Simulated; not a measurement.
# AlFH4SSi: single points with varied inputs

How do the results and run time of AlFH4SSi respond when the settings are drawn wide?

Program: an electronic-structure code, Gaussian basis. Level of theory: the settings change from run to run. These are calculated values, not measurements.

### 1 The geometry

The structure was relaxed beforehand with PBE0-D4 in a triple-zeta def2 set.

SMILES `[F][Al]([SiH3])[SH]`, 8 atoms, charge 0, spin multiplicity 1.

Atoms are counted from 1 here; the program's logs count them from 0.

Bond lengths: F1–Al2 1.652 Å, Al2–Si3 2.437 Å, Al2–S4 2.177 Å, Si3–H5 1.489 Å, Si3–H6 1.488 Å, Si3–H7 1.489 Å, S4–H8 1.346 Å. Angles: F1–Al2–Si3 120.2°, F1–Al2–S4 116.6°, Si3–Al2–S4 123.2°, Al2–Si3–H5 110.5°, Al2–Si3–H6 110.5°, Al2–Si3–H7 110.5°, H5–Si3–H6 108.5°, H5–Si3–H7 108.2°, H6–Si3–H7 108.5°, Al2–S4–H8 92.5°.

### 2 r2SCAN0/6-31G*

This run has unrestricted orbitals, coordinates scaled by 1.12, density fitting with def2-universal-jkfit.

File in.yaml:

```yaml
crystal:
  periodic: [false, false, false]
  atoms:
    - {symbol: F, position_ang: [1.311105, -2.091144, -0.945217]}
    - {symbol: Al, position_ang: [0.042554, -0.988650, -0.171755]}
    - {symbol: Si, position_ang: [0.492220, 1.696524, 0.026382]}
    - {symbol: S, position_ang: [-1.992628, -2.064294, 0.631175]}
    - {symbol: H, position_ang: [0.691057, 2.367941, -1.486764]}
    - {symbol: H, position_ang: [-0.791376, 2.450152, 0.775750]}
    - {symbol: H, position_ang: [1.872734, 1.993965, 0.912717]}
    - {symbol: H, position_ang: [-1.522402, -3.428447, 0.195215]}
basis:
  gaussian: {orbitals: "6-31G*", fitting: {mean_field: def2-universal-jkfit}}
magnetization: {spin_polarized: true, initial_magnetization: 0}
hamiltonian: {xc: {name: r2SCAN0}}
output: {forces: true}
```

Started as:

```console
$ dft run in.yaml --threads 2 --pin off --events-out ev --progress --plain --max-ram 4352MiB
```

Output:

```text
Functional definition: r2SCAN0
  name "r2SCAN0"
  cite "Bursch, Neugebauer, Ehlert & Grimme, J. Chem. Phys. 156, 134105 (2022) doi:10.1063/5.0086040"
  cite "Furness, Kaplan, Ning, Perdew & Sun, J. Phys. Chem. Lett. 11, 8208 (2020) doi:10.1021/acs.jpclett.0c02405"
  cite "Furness, Kaplan, Ning, Perdew & Sun, J. Phys. Chem. Lett. 11, 9248 (2020) doi:10.1021/acs.jpclett.0c03077"
  parent r2scan
  parameter a = 0.25
  parameter k0 = 0.174
  parameter k1 = 0.065
  parameter a1 = 4.9479
  exchange = (1 - a)*r2scan_x(k0 = k0, k1 = k1, a1 = a1) + a*exact_x
  correlation = r2scan_c
533 factors; integrals over basis functions are off by at most 1.1e-1 eV
mean field evaluation 1: about -28084.8631 eV, gradient 2.6e1 eV
mean field evaluation 2: about -28079.1078 eV, gradient 4.9e1 eV
mean field evaluation 4: about -28087.4826 eV, gradient 1.9e0 eV
mean field evaluation 8: about -28087.5051 eV, gradient 7.3e-2 eV
mean field -28087.50517731 eV, -1032.1967768712 hartree, gradient 3.2e-5 eV, S^2 0.000000; 0 other end points of the search recorded, 0 dependent functions left out
the calculation of the forces begins
reference -28087.50519106 eV, -1032.1967773767 hartree; 28, 28 occupied and 52, 52 virtual orbitals, 533 factors
Total energy: -28087.50519106 eV, -1032.1967773767 hartree
Atom 0 at     1.311105    -2.091144    -0.945217 Å, force    -2.728977     2.292114     1.651536 eV/Å
Atom 1 at     0.042554    -0.988650    -0.171755 Å, force     1.039956    -1.543288    -0.733290 eV/Å
Atom 2 at     0.492220     1.696524     0.026382 Å, force     0.134724     0.759473     0.051293 eV/Å
Atom 3 at    -1.992628    -2.064294     0.631175 Å, force     2.875665    -1.622938    -1.622708 eV/Å
Atom 4 at     0.691057     2.367941    -1.486764 Å, force    -0.288946    -0.974953     2.145845 eV/Å
Atom 5 at    -0.791376     2.450152     0.775750 Å, force     1.825459    -1.098863    -1.069950 eV/Å
Atom 6 at     1.872734     1.993965     0.912717 Å, force    -1.965305    -0.444962    -1.257353 eV/Å
Atom 7 at    -1.522402    -3.428447     0.195215 Å, force    -0.892576     2.633417     0.834626 eV/Å
Dipole moment:     0.053606     0.231489     0.009984 e Å
```

It took 1.8 s on 2 threads of AMD EPYC 9R45, shared host; peak memory 0.26 GiB.

Largest force 3.928 eV/Å, dipole 1.14 D, ⟨S²⟩ 0.000.

### 3 CCSDT/STO-3G

Options: density fitting with cc-pVTZ-jkfit, correlated electrons set to all, the search for lower states set to off.

File in.yaml:

```yaml
crystal:
  periodic: [false, false, false]
  atoms:
    - {symbol: F, position_ang: [1.170630, -1.867093, -0.843944]}
    - {symbol: Al, position_ang: [0.037994, -0.882723, -0.153352]}
    - {symbol: Si, position_ang: [0.439482, 1.514754, 0.023555]}
    - {symbol: S, position_ang: [-1.779132, -1.843119, 0.563549]}
    - {symbol: H, position_ang: [0.617015, 2.114233, -1.327468]}
    - {symbol: H, position_ang: [-0.706586, 2.187635, 0.692633]}
    - {symbol: H, position_ang: [1.672084, 1.780326, 0.814926]}
    - {symbol: H, position_ang: [-1.359288, -3.061114, 0.174299]}
basis:
  gaussian: {orbitals: STO-3G, fitting: {mean_field: cc-pVTZ-jkfit}}
hamiltonian: {xc: {name: HF}}
correlation: {method: ccsdt, electrons: all}
scf: {lower_state_search: off}
```

Same command.

Output:

```text
Functional definition: HF
  name "HF"
  cite "Fock, Z. Phys. 61, 126 (1930) doi:10.1007/BF01340294"
  parent pbe
  exchange = exact_x
  correlation = 0
these checks for a lower state are left out or cut short: stability, starts, cluster_reference, orbital_swaps, neighbouring_geometries, increment
562 factors; integrals over basis functions are off by at most 8.5e-4 eV
mean field evaluation 1: about -27704.6910 eV, gradient 2.5e1 eV
mean field evaluation 2: about -27707.6125 eV, gradient 6.0e0 eV
mean field evaluation 4: about -27707.7801 eV, gradient 2.4e-1 eV
mean field -27707.78068124 eV, -1018.2421590274 hartree, gradient 1.5e-6 eV, S^2 0.000000; 0 other end points of the search recorded, 0 dependent functions left out
reference -27707.78068124 eV, -1018.2421590274 hartree; 28, 28 occupied and 8, 8 virtual orbitals, 562 factors
second order -3.17462552 eV of doubles, -0.00000000 eV of singles
cycle   1  -3.73352032 eV  change   -5.6e-1 eV  update   1.0e-1
cycle   2  -4.11365953 eV  change   -3.8e-1 eV  update   5.0e-2
cycle   3  -4.30079635 eV  change   -1.9e-1 eV  update   3.2e-2
cycle   4  -4.31286872 eV  change   -1.2e-2 eV  update   7.3e-3
cycle   5  -4.31519439 eV  change   -2.3e-3 eV  update   3.9e-3
cycle   6  -4.31580556 eV  change   -6.1e-4 eV  update   1.4e-3
cycle   7  -4.31545687 eV  change    3.5e-4 eV  update   5.5e-4
cycle   8  -4.31507327 eV  change    3.8e-4 eV  update   2.3e-4
cycle   9  -4.31506804 eV  change    5.2e-6 eV  update   8.1e-5
cycle  10  -4.31513990 eV  change   -7.2e-5 eV  update   3.9e-5
cycle  11  -4.31514440 eV  change   -4.5e-6 eV  update   2.0e-5
cycle  12  -4.31513755 eV  change    6.8e-6 eV  update   6.8e-6
cycle  13  -4.31514092 eV  change   -3.4e-6 eV  update   3.5e-6
Total energy: -27712.09582216 eV, -1018.4007375313 hartree
Checks for a lower state left out: stability, starts, cluster_reference, orbital_swaps, neighbouring_geometries, increment
```

Run time: 3.3 s. Hardware: 2 threads of AMD EPYC 9R45, shared host; peak memory 0.27 GiB.

T1 0.009.

### 4 B3LYP/pcseg-2

Set apart from the defaults: charge -1, multiplicity 2, atoms shaken by 0.03 Å, D3(BJ) dispersion, high accuracy.

File in.yaml:

```yaml
crystal:
  periodic: [false, false, false]
  atoms:
    - {symbol: F, position_ang: [1.170278, -1.845769, -0.813662]}
    - {symbol: Al, position_ang: [0.071691, -0.873747, -0.181914]}
    - {symbol: Si, position_ang: [0.466391, 1.541553, -0.010678]}
    - {symbol: S, position_ang: [-1.811942, -1.842913, 0.497513]}
    - {symbol: H, position_ang: [0.592225, 2.110866, -1.327198]}
    - {symbol: H, position_ang: [-0.718583, 2.156705, 0.665221]}
    - {symbol: H, position_ang: [1.647640, 1.797464, 0.841761]}
    - {symbol: H, position_ang: [-1.363290, -3.071959, 0.155966]}
basis:
  gaussian: {orbitals: pcseg-2}
total_charge: -1
magnetization: {spin_polarized: true, initial_magnetization: 1}
hamiltonian: {xc: {name: B3LYP}, dispersion: d3bj}
accuracy: high
output: {forces: true}
```

Launched as before.

Output:

```text
Functional definition: B3LYP
  name "B3LYP"
  cite "Stephens, Devlin, Chabalowski & Frisch, J. Phys. Chem. 98, 11623 (1994) doi:10.1021/j100096a001"
  cite "Becke, Phys. Rev. A 38, 3098 (1988) doi:10.1103/PhysRevA.38.3098"
  cite "Lee, Yang & Parr, Phys. Rev. B 37, 785 (1988) doi:10.1103/PhysRevB.37.785"
  cite "Vosko, Wilk & Nusair, Can. J. Phys. 58, 1200 (1980) doi:10.1139/p80-159"
  parameter a0 = 0.2
  parameter ax = 0.72
  parameter ac = 0.81
  exchange = (1 - a0 - ax)*slater_x + ax*b88_x + a0*exact_x
  correlation = (1 - ac)*vwn_rpa_c + ac*lyp_c
3323 factors; integrals over basis functions are off by at most 3.5e-8 eV
mean field evaluation 1: about -28097.6371 eV, gradient 1.3e1 eV
mean field evaluation 2: about -28098.0061 eV, gradient 1.3e1 eV
mean field evaluation 4: about -28099.2785 eV, gradient 7.9e-1 eV
mean field evaluation 8: about -28099.3958 eV, gradient 2.3e-1 eV
mean field evaluation 16: about -28099.3964 eV, gradient 1.1e-3 eV
mean field evaluation 32: about -28099.3964 eV, gradient 4.0e-7 eV
mean field -28099.39635826 eV, -1032.6337697113 hartree, gradient 5.7e-8 eV, S^2 0.753884; 5 other end points of the search recorded, 0 dependent functions left out
the calculation of the forces begins
reference -28099.39640067 eV, -1032.6337712695 hartree; 29, 28 occupied and 159, 160 virtual orbitals, 3323 factors
Total energy: -28099.71049952 eV, -1032.6453141895 hartree
Atom 0 at     1.170278    -1.845769    -0.813662 Å, force     1.994105    -1.998093    -1.210402 eV/Å
Atom 1 at     0.071691    -0.873747    -0.181914 Å, force    -1.501289     2.761326     1.135717 eV/Å
Atom 2 at     0.466391     1.541553    -0.010678 Å, force    -0.840774    -2.071366     0.769058 eV/Å
Atom 3 at    -1.811942    -1.842913     0.497513 Å, force    -0.460783    -0.608905     0.087236 eV/Å
Atom 4 at     0.592225     2.110866    -1.327198 Å, force     0.441389     0.975026    -0.700012 eV/Å
Atom 5 at    -0.718583     2.156705     0.665221 Å, force     0.102988     0.164346    -0.059149 eV/Å
Atom 6 at     1.647640     1.797464     0.841761 Å, force     0.373465     0.647117    -0.104190 eV/Å
Atom 7 at    -1.363290    -3.071959     0.155966 Å, force    -0.109102     0.130550     0.081743 eV/Å
Dipole moment:    -0.028207    -0.145759    -0.031469 e Å
```

Wall time 20 s (2 threads of AMD EPYC 9R45, shared host); peak memory 1.2 GiB.

Largest force 3.342 eV/Å, ⟨S²⟩ 0.754.

### 5 CCSD/def2-SVPD

Options: atoms shaken by 0.15 Å, a grid of angular degree 11, correlated electrons set to all.

File in.yaml:

```yaml
crystal:
  periodic: [false, false, false]
  atoms:
    - {symbol: F, position_ang: [1.070740, -2.032731, -1.044341]}
    - {symbol: Al, position_ang: [-0.159001, -0.821016, -0.140850]}
    - {symbol: Si, position_ang: [0.211998, 1.364947, 0.036113]}
    - {symbol: S, position_ang: [-1.458582, -1.835229, 0.748744]}
    - {symbol: H, position_ang: [0.651432, 2.047255, -1.373866]}
    - {symbol: H, position_ang: [-0.613950, 1.849200, 0.522227]}
    - {symbol: H, position_ang: [1.388791, 1.991292, 0.870351]}
    - {symbol: H, position_ang: [-1.477298, -3.112892, 0.045447]}
basis:
  gaussian: {orbitals: def2-SVPD, final_grid: {core_spheres: 5, valence_spheres: 4, degree: 11}}
hamiltonian: {xc: {name: HF}}
correlation: {method: ccsd, electrons: all}
```

Launched as before.

Output:

```text
Functional definition: HF
  name "HF"
  cite "Fock, Z. Phys. 61, 126 (1930) doi:10.1007/BF01340294"
  parent pbe
  exchange = exact_x
  correlation = 0
1226 factors; integrals over basis functions are off by at most 9.0e-4 eV
mean field evaluation 1: about -28016.2054 eV, gradient 3.5e1 eV
mean field evaluation 2: about -28016.2199 eV, gradient 3.5e1 eV
mean field evaluation 4: about -28019.3144 eV, gradient 3.0e0 eV
mean field evaluation 8: about -28019.3815 eV, gradient 2.4e-1 eV
mean field evaluation 16: about -28018.2688 eV, gradient 2.6e1 eV
mean field -28019.38193490 eV, -1029.6932938884 hartree, gradient 1.4e-6 eV, S^2 0.000000; 0 other end points of the search recorded, 0 dependent functions left out
reference -28019.38193490 eV, -1029.6932938884 hartree; 28, 28 occupied and 102, 102 virtual orbitals, 1226 factors
second order -15.10042565 eV of doubles, -0.00000000 eV of singles
cycle   1  -15.76242838 eV  change   -6.6e-1 eV  update   1.2e-1
cycle   2  -16.20775905 eV  change   -4.5e-1 eV  update   3.9e-2
cycle   3  -16.35286365 eV  change   -1.5e-1 eV  update   2.3e-2
cycle   4  -16.35076009 eV  change    2.1e-3 eV  update   5.4e-3
cycle   5  -16.34587214 eV  change    4.9e-3 eV  update   2.6e-3
cycle   6  -16.34591412 eV  change   -4.2e-5 eV  update   7.7e-4
cycle   7  -16.34590416 eV  change    1.0e-5 eV  update   3.4e-4
cycle   8  -16.34580063 eV  change    1.0e-4 eV  update   1.1e-4
cycle   9  -16.34581473 eV  change   -1.4e-5 eV  update   4.5e-5
Total energy: -28035.72774963 eV, -1030.2939915003 hartree
```

Run time: 11 s. Hardware: 2 threads of AMD EPYC 9R45, shared host; peak memory 1.3 GiB.

T1 0.011.

### 6 PBEsol/def2-mTZVP

Options: density fitting with cc-pVTZ-jkfit.

File in.yaml:

```yaml
crystal:
  periodic: [false, false, false]
  atoms:
    - {symbol: F, position_ang: [1.170630, -1.867093, -0.843944]}
    - {symbol: Al, position_ang: [0.037994, -0.882723, -0.153352]}
    - {symbol: Si, position_ang: [0.439482, 1.514754, 0.023555]}
    - {symbol: S, position_ang: [-1.779132, -1.843119, 0.563549]}
    - {symbol: H, position_ang: [0.617015, 2.114233, -1.327468]}
    - {symbol: H, position_ang: [-0.706586, 2.187635, 0.692633]}
    - {symbol: H, position_ang: [1.672084, 1.780326, 0.814926]}
    - {symbol: H, position_ang: [-1.359288, -3.061114, 0.174299]}
basis:
  gaussian: {orbitals: def2-mTZVP, fitting: {mean_field: cc-pVTZ-jkfit}}
hamiltonian: {xc: {name: PBEsol}}
output: {forces: true}
```

The command is unchanged.

Output:

```text
Functional definition: PBEsol
  name "PBEsol"
  cite "Perdew et al., Phys. Rev. Lett. 100, 136406 (2008) doi:10.1103/PhysRevLett.100.136406"
  cite "Perdew, Burke & Ernzerhof, Phys. Rev. Lett. 77, 3865 (1996) doi:10.1103/PhysRevLett.77.3865"
  parent pbesol
  exchange = pbesol_x
  correlation = pbesol_c
562 factors; integrals over basis functions are off by at most 2.6e-1 eV
mean field evaluation 1: about -28023.9591 eV, gradient 4.4e1 eV
mean field evaluation 2: about -28009.9631 eV, gradient 1.1e2 eV
mean field evaluation 4: about -28027.6579 eV, gradient 5.9e0 eV
mean field evaluation 8: about -28027.7472 eV, gradient 1.4e-1 eV
mean field -28027.74723307 eV, -1030.0007129261 hartree, gradient 6.0e-5 eV, S^2 0.000000; 0 other end points of the search recorded, 0 dependent functions left out
the calculation of the forces begins
reference -28027.74727907 eV, -1030.0007146163 hartree; 28, 28 occupied and 69, 69 virtual orbitals, 562 factors
Total energy: -28027.74727907 eV, -1030.0007146163 hartree
Atom 0 at     1.170630    -1.867093    -0.843944 Å, force     0.306645    -0.306739    -0.193633 eV/Å
Atom 1 at     0.037994    -0.882723    -0.153352 Å, force    -0.170983     0.438953     0.149541 eV/Å
Atom 2 at     0.439482     1.514754     0.023555 Å, force    -0.050409    -0.279358    -0.017929 eV/Å
Atom 3 at    -1.779132    -1.843119     0.563549 Å, force    -0.280797     0.419046     0.198653 eV/Å
Atom 4 at     0.617015     2.114233    -1.327468 Å, force     0.030806     0.103577    -0.210116 eV/Å
Atom 5 at    -0.706586     2.187635     0.692633 Å, force    -0.176962     0.113803     0.104461 eV/Å
Atom 6 at     1.672084     1.780326     0.814926 Å, force     0.194484     0.051239     0.122827 eV/Å
Atom 7 at    -1.359288    -3.061114     0.174299 Å, force     0.147216    -0.540521    -0.153805 eV/Å
Dipole moment:    -0.001729     0.080367     0.012824 e Å
```

Wall time 0.55 s (2 threads of AMD EPYC 9R45, shared host).

Largest force 0.581 eV/Å, dipole 0.39 D.

[end of part 1 of 2]
